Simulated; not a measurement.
# SnSe: random displacements, part 2 of 2

Aim: for SnSe, see what random moves of the atoms cost.

DFT LDA, scalar-relativistic, plane waves, PAW.

## Step 6: rms move = 0.153 Å

The input, input.yaml:

```yaml
crystal:
  lattice:
    - [4.2938278567, 0.1612970691, -0.0859811717]
    - [0.1612970691, 4.5125334913, 0.052192181]
    - [-0.2205181762, 0.1338586616, 10.4293884893]
  atoms:
    - { symbol: Sn, position: [0.5038644503, -0.0310417462, 0.3631275722] }
    - { symbol: Sn, position: [0.0029335918, 0.5285407104, 0.6288109073] }
    - { symbol: Se, position: [0.5120849813, 0.0297575467, 0.6147584818] }
    - { symbol: Se, position: [-0.0188830234, 0.472743489, 0.3933030388] }
basis:
  ecutwfc: 420
kpoints:
  mp_grid: { grid: [6, 6, 4] }
hamiltonian:
  xc: lda
scf:
  occupations: { method: gaussian, width: 0.05 }
output:
  forces: true
  stress: true
  eigenvalues: true
  write_density: true
  write_potential: true
  elf: true
  volumetric_format: npy
```

Launch:

```console
> dft run input.yaml --threads 1 --pin off --max-ram 2560MiB --backend cpu --events-out ev --progress --plain --runs-dir out
```

Output:

```text
Warning: RAYON_NUM_THREADS=1 ignored (pool sized by the plan → 1); use --threads N
Engine: dft, x86_64-unknown-linux-gnu
Pseudopotentials: kind: paw
Pseudopotential: Sn, paw, valence charge 14, recommended cutoff 420 eV (normal), Sn.paw
Pseudopotential: Se, paw, valence charge 16, recommended cutoff 420 eV (normal), Se.paw
Functional definition: SPW92
  exchange = slater_x
  correlation = pw_c
Crystal: 4 atoms, lattice volume = 201.690 Å³
Basis set: ecut = 420 eV, 3945 PW (Γ)
Bands: 36, of which v1, the nominal top of the filled ones, is band 30 counted from 1 (29 counted from 0)
Symmetry: 1 space group operations
Space group: P1 (ITA 1), of the structure as read, at distance tolerance 5.9e-5 Å
k-points: 76 of 144 (time reversal used)
Non-local potential: Sn, projectors of the file, l = 0: 2, l = 1: 2, l = 2: 2, l = 3: 2
Non-local potential: Se, projectors of the file, l = 0: 2, l = 1: 2, l = 2: 3, l = 3: 1
PAW form: soft (Blöchl's): semilocal exchange-correlation on the pseudo side does not see the compensation charge
PAW frozen core: Sn, regenerated for the run's functional, and the local potential with it (the file was generated under x = pbe(κ = 0.804, μ = 0.2195149727645171), c = pbe(β = 0.06672455060314922))
PAW frozen core: Se, regenerated for the run's functional, and the local potential with it (the file was generated under x = pbe(κ = 0.804, μ = 0.2195149727645171), c = pbe(β = 0.06672455060314922))
PAW one-centre angular grid: Sn, 590 points (default); XC on 64 Gauss nodes
PAW one-centre angular grid: Se, 590 points (default); XC on 64 Gauss nodes
Initial density: superposition of atomic densities (neutral atoms: chi_scale 0, normalization atom), corrected by the library's trained network
Initial wavefunctions: pseudopotential atomic-orbital guess
Functional: x = slater, c = lda
SCF iter   1: F=—  HF=-22526.290768 eV  |F-HF|=—  |Δ(HF+E_count)|=         —  Δρ=4.02e-3  dr2=3.21e-2  ethr=1.77e-3  ⟨swp⟩=7.7  Hψ=11905  notcnv=0
preconditioner: auto → Resta (q_TF=auto, 2.229 Å⁻¹)  ε∞=2.0  [insulator: Δε(μ)=0.973 eV  Ē_g=16.239 eV  σ=0.050 eV  W_gap=1.00  n_scr=38 (ndim 8)  ℏωp=16.5 eV  f_vac=0.421  D(μ)=0.00/eV (n_scr^D=0)  ε∞_Penn≈2.0  vacuum switching on, ρ_ref=1.9e-2 e/Å³]
SCF iter   2: F=—  HF=-22526.281622 eV  |F-HF|=—  |Δ(HF+E_count)|=   9.15e-3  Δρ=1.98e-3  dr2=7.52e-3  ethr=5.35e-5  ⟨swp⟩=2.5  Hψ=4536  notcnv=0  defer=123
SCF iter   3: F=—  HF=-22526.280833 eV  |F-HF|=—  |Δ(HF+E_count)|=   7.89e-4  Δρ=8.53e-4  dr2=4.03e-3  ethr=1.25e-5  ⟨swp⟩=2.8  Hψ=4331  notcnv=0  defer=123
SCF iter   4: F=—  HF=-22526.280237 eV  |F-HF|=—  |Δ(HF+E_count)|=   5.96e-4  Δρ=1.85e-4  dr2=1.03e-4  ethr=6.71e-6  ⟨swp⟩=2.0  Hψ=3015  notcnv=0  defer=123
SCF iter   5: F=—  HF=-22526.280223 eV  |F-HF|=—  |Δ(HF+E_count)|=   1.47e-5  Δρ=6.97e-5  dr2=1.39e-5  ethr=1.72e-7  ⟨swp⟩=2.0  Hψ=4513  notcnv=0  defer=123
SCF iter   6: F=—  HF=-22526.280249 eV  |F-HF|=—  |Δ(HF+E_count)|=   2.66e-5  Δρ=1.80e-5  dr2=6.77e-7  ethr=2.32e-8  ⟨swp⟩=2.0  Hψ=4620  notcnv=0  defer=123
SCF iter   7: F=—  HF=-22526.280249 eV  |F-HF|=—  |Δ(HF+E_count)|=   1.05e-7  Δρ=7.29e-6  dr2=1.23e-7  ethr=1.67e-10  ⟨swp⟩=15.4  Hψ=22662  notcnv=0
SCF iter   8: F=-22526.280249 eV  HF=-22526.280249 eV  |F-HF|=1.50e-9  |Δ(HF+E_count)|=   5.66e-9  Δρ=1.64e-6  dr2=5.63e-9  ethr=1.67e-10  ⟨swp⟩=9.0  Hψ=17047  notcnv=0
SCF 1 converged in 8 iterations: F = -22526.280249 eV  dr2 = 5.63e-9
SCF converged after 8 iterations
Free energy (F): -22526.280249 eV
Harris-Foulkes:  -22526.280249 eV  (|F-HF|=1.50e-9)
Internal energy: -22526.280249 eV  (E = F + TS)
E sigma→0 (E₀):  -22526.280249 eV
Fermi energy:    2.593229 eV
--- Per-component energies (eV) ---
  E_band       = -1332.398287
  E_kinetic    = 610.361952
  E_local      = -15493.277670  (includes V_loc(G=0)·N_el)
  E_nonlocal   = -1235.373010
  E_hartree    = 7726.269162
  E_xc         = -965.253899
  E_vxc        = -393.605826  (∫ρ·V_xc dr)
  E_paw        = -11637.408709  (= ΣΔE_a)
  E_vpaw       = -273.042029  (= ΣTr[D̂ρ^β])
  E_aug_tail   = -0.001213  (compensation charges beyond the density's cutoff)
  E_ewald      = -1536.881383
  E_core_change = 5.284521  (= ΣΔE_core)
  E_smearing   = -0.000000  (= −TS)
  E_closure    = -0.000000  (closes the sum)
  Σ components = -22526.280249   (vs F -22526.280249, Δ=0.00e0)
--- Forces (eV/Å), atoms counted from 1 ---
  atom   1  Sn     0.00830564     0.00992761     0.28751577
  atom   2  Sn     0.06220928     0.07320091     1.37184445
  atom   3  Se    -0.01650222    -0.38462512     0.02365928
  atom   4  Se    -0.05401451     0.30149700    -1.68299899
  max |Σ_I F_I| component: 2.05e-5 eV/Å
--- Stress (GPa, compression-positive) ---
       -2.127040      -1.290991       0.116515
       -1.290991      -3.207230      -0.577931
        0.116515      -0.577931       2.629581
  P = ⅓ Tr σ = -0.9016 GPa (-9.016 kbar)
--- Band table (eV; the first three rows and the last of 76) ---
  k-point 0: bands = ["-45.1078", "-45.1046", "-45.0979", "-45.0756", "-45.0745", "-44.9100", "-44.9031", "-44.8978", "-44.8690", "-44.8681", "-18.9883", "-18.9841", "-18.9270", "-18.9208", "-18.8933", "-18.7274", "-18.7143", "-18.7008", "-18.6653", "-18.6386", "-11.1987", "-9.7631", "-4.5066", "-2.9219", "-1.2809", "-1.0059", "-0.4002", "0.3530", "1.1526", "2.0640", "4.1614", "5.1343", "5.9929", "6.0725", "6.6443", "6.6946"]
  k-point 1: bands = ["-45.1078", "-45.1046", "-45.0979", "-45.0756", "-45.0745", "-44.9100", "-44.9031", "-44.8978", "-44.8690", "-44.8681", "-18.9883", "-18.9841", "-18.9270", "-18.9208", "-18.8933", "-18.7274", "-18.7143", "-18.7008", "-18.6653", "-18.6386", "-11.1987", "-9.7631", "-4.5069", "-2.9218", "-1.2803", "-1.0016", "-0.4002", "0.3529", "1.1525", "2.0642", "4.0307", "5.1322", "6.0608", "6.3330", "6.6452", "6.7494"]
  k-point 2: bands = ["-45.1078", "-45.1046", "-45.0979", "-45.0756", "-45.0745", "-44.9100", "-44.9031", "-44.8978", "-44.8690", "-44.8681", "-18.9883", "-18.9841", "-18.9270", "-18.9208", "-18.8933", "-18.7274", "-18.7143", "-18.7008", "-18.6653", "-18.6386", "-11.1987", "-9.7631", "-4.5073", "-2.9218", "-1.2798", "-0.9972", "-0.4001", "0.3528", "1.1523", "2.0643", "3.9228", "5.1310", "6.0622", "6.5441", "6.6461", "7.0246"]
  k-point 75: bands = ["-45.1078", "-45.1046", "-45.0978", "-45.0756", "-45.0745", "-44.9100", "-44.9031", "-44.8978", "-44.8690", "-44.8680", "-18.9990", "-18.9722", "-18.9279", "-18.9167", "-18.8949", "-18.7307", "-18.7036", "-18.6999", "-18.6680", "-18.6401", "-10.3454", "-9.8423", "-4.0710", "-3.7959", "-2.4674", "-2.3420", "-0.6751", "-0.4283", "0.4089", "0.9279", "5.6303", "5.6845", "6.3645", "6.6987", "6.9159", "7.4872"]
```

Wall time 2.2 min (1 thread of Intel Xeon at 2.50GHz (Skylake/Cascade Lake), shared host); peak memory 0.65 GiB.

Density in a lattice plane of the grid's cell (edges 4.52 and 10.43 Å, at 0.003 of the third edge), which holds Sn and Se.

Ten even steps from '0' (0.00 e/Å³) to '9' (30.70 e/Å³):
```
0000000000
0000000000
0000000000
0000000000
0000000000
0000000000
0000132000
0000032000
0000000000
0000000000
0000010000
0000591000
0000120000
0000000000
0000000000
0000000000
0000000000
0000000000
0000000000
0000000000
```
Columns run along the first of these edges and rows up along the second, over one cell in 10 and 20 even steps from the bottom left corner. Atoms in the plane (fractional): Sn at (0.53, 0.63), Se at (0.47, 0.39).

ELF in the same plane.

Ten even steps from '0' (0.00) to '9' (0.84):
```
0000000000
0000121000
0002676200
0015999710
0027878840
0035544541
0024200431
0013200331
0012333220
0026876410
0268888730
0389427851
0279879851
0148999730
0014676310
0000222000
0000000000
0000000000
0000000000
0000000000
```
Columns run along the first of these edges and rows up along the second, over one cell in 10 and 20 even steps from the bottom left corner. Atoms in the plane (fractional): Sn at (0.53, 0.63), Se at (0.47, 0.39).

Both are smooth fields of the valence electrons: close to the nuclei they are not physical.

Maxima of ELF outside the ion cores: 0.85 outside the outer layer, 1.7 Å from Sn; 0.83 beside Se, off the lines to its neighbours, 0.8 Å from Se; 0.79 in the shell around Se, 0.8 Å from Se.

## Step 7: At rms move = 0.293 Å

The input, input.yaml:

```yaml
crystal:
  lattice:
    - [4.4549276655, 0.0715227632, 0.0630341067]
    - [0.0715227632, 4.0965782793, 0.1538862774]
    - [0.161665234, 0.3946761898, 10.9405634907]
  atoms:
    - { symbol: Sn, position: [0.5487698168, -0.044392262, 0.3668222694] }
    - { symbol: Sn, position: [-0.004350241, 0.4886960863, 0.6244822962] }
    - { symbol: Se, position: [0.4398827416, 0.0081427706, 0.5965915406] }
    - { symbol: Se, position: [0.0156976826, 0.5475534051, 0.4121038937] }
basis:
  ecutwfc: 420
kpoints:
  mp_grid: { grid: [6, 6, 4] }
hamiltonian:
  xc: lda
scf:
  occupations: { method: gaussian, width: 0.05 }
output:
  forces: true
  stress: true
  eigenvalues: true
```

Launch:

```console
> dft run input.yaml --threads 1 --pin off --max-ram 2560MiB --backend cpu --events-out ev --progress --plain --runs-dir out
```

Output:

```text
[... 33 lines left out ...]
SCF 1 converged in 7 iterations: F = -22525.907854 eV  dr2 = 5.20e-8
SCF converged after 7 iterations
Free energy (F): -22525.907854 eV
Harris-Foulkes:  -22525.907854 eV  (|F-HF|=2.52e-8)
Internal energy: -22525.907854 eV  (E = F + TS)
E sigma→0 (E₀):  -22525.907854 eV
Fermi energy:    2.710367 eV
--- Per-component energies (eV) ---
  E_band       = -1336.098437
  E_kinetic    = 617.248008
  E_local      = -17657.684141  (includes V_loc(G=0)·N_el)
  E_nonlocal   = -1235.371913
  E_hartree    = 8805.326999
  E_xc         = -968.126102
  E_vxc        = -397.337273  (∫ρ·V_xc dr)
  E_paw        = -11637.935440  (= ΣΔE_a)
  E_vpaw       = -273.593287  (= ΣTr[D̂ρ^β])
  E_aug_tail   = -0.001220  (compensation charges beyond the density's cutoff)
  E_ewald      = -454.648566
  E_core_change = 5.284521  (= ΣΔE_core)
  E_smearing   = -0.000000  (= −TS)
  E_closure    = 0.000000  (closes the sum)
  Σ components = -22525.907854   (vs F -22525.907854, Δ=0.00e0)
--- Forces (eV/Å), atoms counted from 1 ---
  atom   1  Sn    -0.17701503     0.52349011    -0.61224974
  atom   2  Sn    -0.15312413    -0.22269312     3.91676237
  atom   3  Se     0.47919008    -0.03338352     0.86179283
  atom   4  Se    -0.14903820    -0.26741793    -4.16638123
  max |Σ_I F_I| component: 7.58e-5 eV/Å
--- Stress (GPa, compression-positive) ---
       -0.661545      -1.334699       0.502474
       -1.334699       0.538886      -0.675298
        0.502474      -0.675297       8.920788
  P = ⅓ Tr σ = 2.9327 GPa (29.327 kbar)
--- Band table (eV; the first three rows and the last of 76) ---
  k-point 0: bands = ["-45.3213", "-45.3117", "-45.2796", "-45.2729", "-45.2634", "-44.9555", "-44.9456", "-44.9331", "-44.8940", "-44.8926", "-18.8436", "-18.8323", "-18.7963", "-18.7633", "-18.7260", "-18.6879", "-18.5904", "-18.5875", "-18.5386", "-18.5291", "-11.9401", "-9.8878", "-5.0088", "-2.4092", "-1.6875", "-1.3589", "-0.7116", "0.4800", "1.2969", "2.3282", "4.2534", "4.7994", "5.6411", "6.1137", "6.7779"]
  k-point 1: bands = ["-45.3213", "-45.3117", "-45.2796", "-45.2729", "-45.2634", "-44.9555", "-44.9456", "-44.9331", "-44.8940", "-44.8926", "-18.8436", "-18.8323", "-18.7963", "-18.7633", "-18.7260", "-18.6879", "-18.5904", "-18.5875", "-18.5386", "-18.5291", "-11.9401", "-9.8878", "-5.0089", "-2.4092", "-1.6875", "-1.3572", "-0.7116", "0.4802", "1.2970", "2.3242", "4.1809", "4.7958", "5.6407", "6.4164", "6.7941"]
  k-point 2: bands = ["-45.3213", "-45.3117", "-45.2796", "-45.2729", "-45.2634", "-44.9555", "-44.9456", "-44.9331", "-44.8940", "-44.8926", "-18.8436", "-18.8323", "-18.7963", "-18.7633", "-18.7260", "-18.6879", "-18.5904", "-18.5875", "-18.5386", "-18.5291", "-11.9401", "-9.8878", "-5.0090", "-2.4091", "-1.6875", "-1.3556", "-0.7117", "0.4805", "1.2971", "2.3202", "4.1179", "4.7936", "5.6404", "6.7041", "7.0476"]
  k-point 75: bands = ["-45.3213", "-45.3117", "-45.2795", "-45.2730", "-45.2633", "-44.9555", "-44.9456", "-44.9330", "-44.8940", "-44.8926", "-18.8675", "-18.8124", "-18.7859", "-18.7668", "-18.7281", "-18.6741", "-18.6089", "-18.5709", "-18.5435", "-18.5302", "-10.8451", "-10.0722", "-4.6974", "-3.8795", "-2.8967", "-2.3653", "-0.9635", "-0.4193", "0.6953", "1.0336", "5.3822", "5.8952", "6.5118", "6.8641", "7.1685"]
```

Wall time 1.7 min (1 thread of Intel Xeon at 2.50GHz (Skylake/Cascade Lake), shared host); peak memory 0.65 GiB.

## Step 8: Point rms move = 0.159 Å

The input, input.yaml:

```yaml
crystal:
  lattice:
    - [4.3630201776, -0.0015876267, 0.0071443613]
    - [-0.0015876267, 4.3651162921, 0.0176297151]
    - [0.0183233316, 0.0452153948, 11.0258081147]
  atoms:
    - { symbol: Sn, position: [0.5186186787, 0.0421395852, 0.374223583] }
    - { symbol: Sn, position: [-0.0144340562, 0.4908027925, 0.6410573096] }
    - { symbol: Se, position: [0.5093189902, -0.007030991, 0.6114391026] }
    - { symbol: Se, position: [-0.0135036127, 0.4740886133, 0.3732800048] }
basis:
  ecutwfc: 420
kpoints:
  mp_grid: { grid: [6, 6, 4] }
hamiltonian:
  xc: lda
scf:
  occupations: { method: gaussian, width: 0.05 }
output:
  forces: true
  stress: true
  eigenvalues: true
```

Launch:

```console
> dft run input.yaml --threads 1 --pin off --max-ram 2560MiB --backend cpu --events-out ev --progress --plain --runs-dir out
```

Output:

```text
[... 34 lines left out ...]
SCF 1 converged in 8 iterations: F = -22526.385839 eV  dr2 = 1.61e-8
SCF converged after 8 iterations
Free energy (F): -22526.385839 eV
Harris-Foulkes:  -22526.385839 eV  (|F-HF|=1.12e-8)
Internal energy: -22526.385839 eV  (E = F + TS)
E sigma→0 (E₀):  -22526.385839 eV
Fermi energy:    2.561098 eV
--- Per-component energies (eV) ---
  E_band       = -1343.535418
  E_kinetic    = 607.435261
  E_local      = -15890.265936  (includes V_loc(G=0)·N_el)
  E_nonlocal   = -1235.338812
  E_hartree    = 7919.787075
  E_xc         = -964.048786
  E_vxc        = -392.039496  (∫ρ·V_xc dr)
  E_paw        = -11637.214467  (= ΣΔE_a)
  E_vpaw       = -272.887828  (= ΣTr[D̂ρ^β])
  E_aug_tail   = -0.001220  (compensation charges beyond the density's cutoff)
  E_ewald      = -1332.023475
  E_core_change = 5.284521  (= ΣΔE_core)
  E_smearing   = -0.000000  (= −TS)
  E_closure    = 0.000000  (closes the sum)
  Σ components = -22526.385839   (vs F -22526.385839, Δ=0.00e0)
--- Forces (eV/Å), atoms counted from 1 ---
  atom   1  Sn    -0.09190213    -0.08160476    -0.33859379
  atom   2  Sn    -0.05637017     0.06422071    -1.34162740
  atom   3  Se    -0.03025046    -0.12750213     0.62105487
  atom   4  Se     0.17852172     0.14488799     1.05913147
  max |Σ_I F_I| component: 3.48e-5 eV/Å
--- Stress (GPa, compression-positive) ---
       -2.810141       0.345871      -0.191626
        0.345871      -2.622126      -0.121568
       -0.191626      -0.121568      -1.792767
  P = ⅓ Tr σ = -2.4083 GPa (-24.083 kbar)
--- Band table (eV; the first three rows and the last of 76) ---
  k-point 0: bands = ["-45.3276", "-45.3262", "-45.3163", "-45.3104", "-45.3096", "-45.0385", "-45.0366", "-45.0303", "-45.0225", "-45.0207", "-19.4016", "-19.3944", "-19.3769", "-19.3690", "-19.3684", "-18.7796", "-18.7567", "-18.7520", "-18.7282", "-18.7150", "-11.0954", "-10.0361", "-4.3712", "-3.1470", "-1.2426", "-0.8144", "-0.7395", "0.3558", "0.5214", "1.6805", "3.3153", "5.2217", "5.7284", "5.9941", "6.3582"]
  k-point 1: bands = ["-45.3276", "-45.3262", "-45.3163", "-45.3104", "-45.3096", "-45.0385", "-45.0366", "-45.0303", "-45.0225", "-45.0207", "-19.4016", "-19.3944", "-19.3769", "-19.3690", "-19.3684", "-18.7796", "-18.7567", "-18.7520", "-18.7282", "-18.7150", "-11.0954", "-10.0362", "-4.3714", "-3.1470", "-1.2399", "-0.8143", "-0.7395", "0.3558", "0.5215", "1.6803", "3.2544", "5.2223", "5.9610", "6.0393", "6.3587"]
  k-point 2: bands = ["-45.3276", "-45.3262", "-45.3163", "-45.3104", "-45.3096", "-45.0385", "-45.0366", "-45.0303", "-45.0225", "-45.0207", "-19.4016", "-19.3944", "-19.3769", "-19.3690", "-19.3684", "-18.7796", "-18.7567", "-18.7520", "-18.7282", "-18.7150", "-11.0954", "-10.0362", "-4.3716", "-3.1470", "-1.2373", "-0.8141", "-0.7394", "0.3558", "0.5216", "1.6801", "3.1988", "5.2227", "5.9846", "6.3521", "6.4291"]
  k-point 75: bands = ["-45.3276", "-45.3261", "-45.3163", "-45.3104", "-45.3096", "-45.0385", "-45.0366", "-45.0302", "-45.0224", "-45.0207", "-19.4088", "-19.3875", "-19.3731", "-19.3715", "-19.3652", "-18.7761", "-18.7642", "-18.7471", "-18.7234", "-18.7177", "-10.2983", "-9.8281", "-4.2414", "-4.1468", "-2.3917", "-2.2761", "-1.0146", "-0.9397", "0.4126", "0.4875", "4.6529", "5.6473", "5.9781", "6.0811", "7.3636"]
```

Wall time 92 s (1 thread of Intel Xeon at 2.50GHz (Skylake/Cascade Lake), shared host); peak memory 0.67 GiB.

## Step 9: Results of the scan

The scan, with free energies counted from the undisturbed cell:

| rms move (Å) | ΔE (meV/atom) | largest force (eV/Å) | shortest distance (Å) | pressure (GPa) | gap on the mesh (eV) |
| --- | --- | --- | --- | --- | --- |
| 0.000 | 0.0 | 0.24 | 2.68 | -1.4 | 1.47 |
| 0.153 | 113.1 | 1.71 | 2.47 | -0.9 | 0.96 |
| 0.159 | 86.7 | 1.34 | 2.62 | -2.4 | 0.86 |
| 0.293 | 206.2 | 4.18 | 2.32 | 2.9 | 0.77 |
| 0.299 | 314.5 | 6.04 | 2.25 | 2.4 | 0.00 |
| 0.514 | 734.7 | 8.44 | 2.13 | 6.4 | 0.80 |

Where the gap reads zero, the mesh chosen for the insulator is on the coarse side.

## Step 10: Results

The summary covers parts 1 to 2.

| quantity | value |
| --- | --- |
| costliest cell | 734.7 meV/atom at an rms move of 0.514 Å |

The cost runs from 86.7 to 734.7 meV/atom. Energy over the square of the rms move lies between 2.4 and 4.9 eV/Å² per atom; a harmonic solid under isotropic random moves would keep it roughly constant, while strain and close contacts change it. The gap on the mesh, 1.47 eV at the start, reads zero at rms move = 0.299. The cell holds empty space of several Å, a single layer or slab in vacuum, so volume, pressure and the long edge depend on that space.

Spin-orbit coupling is left out, though the cell holds Sn; it can move the gap.
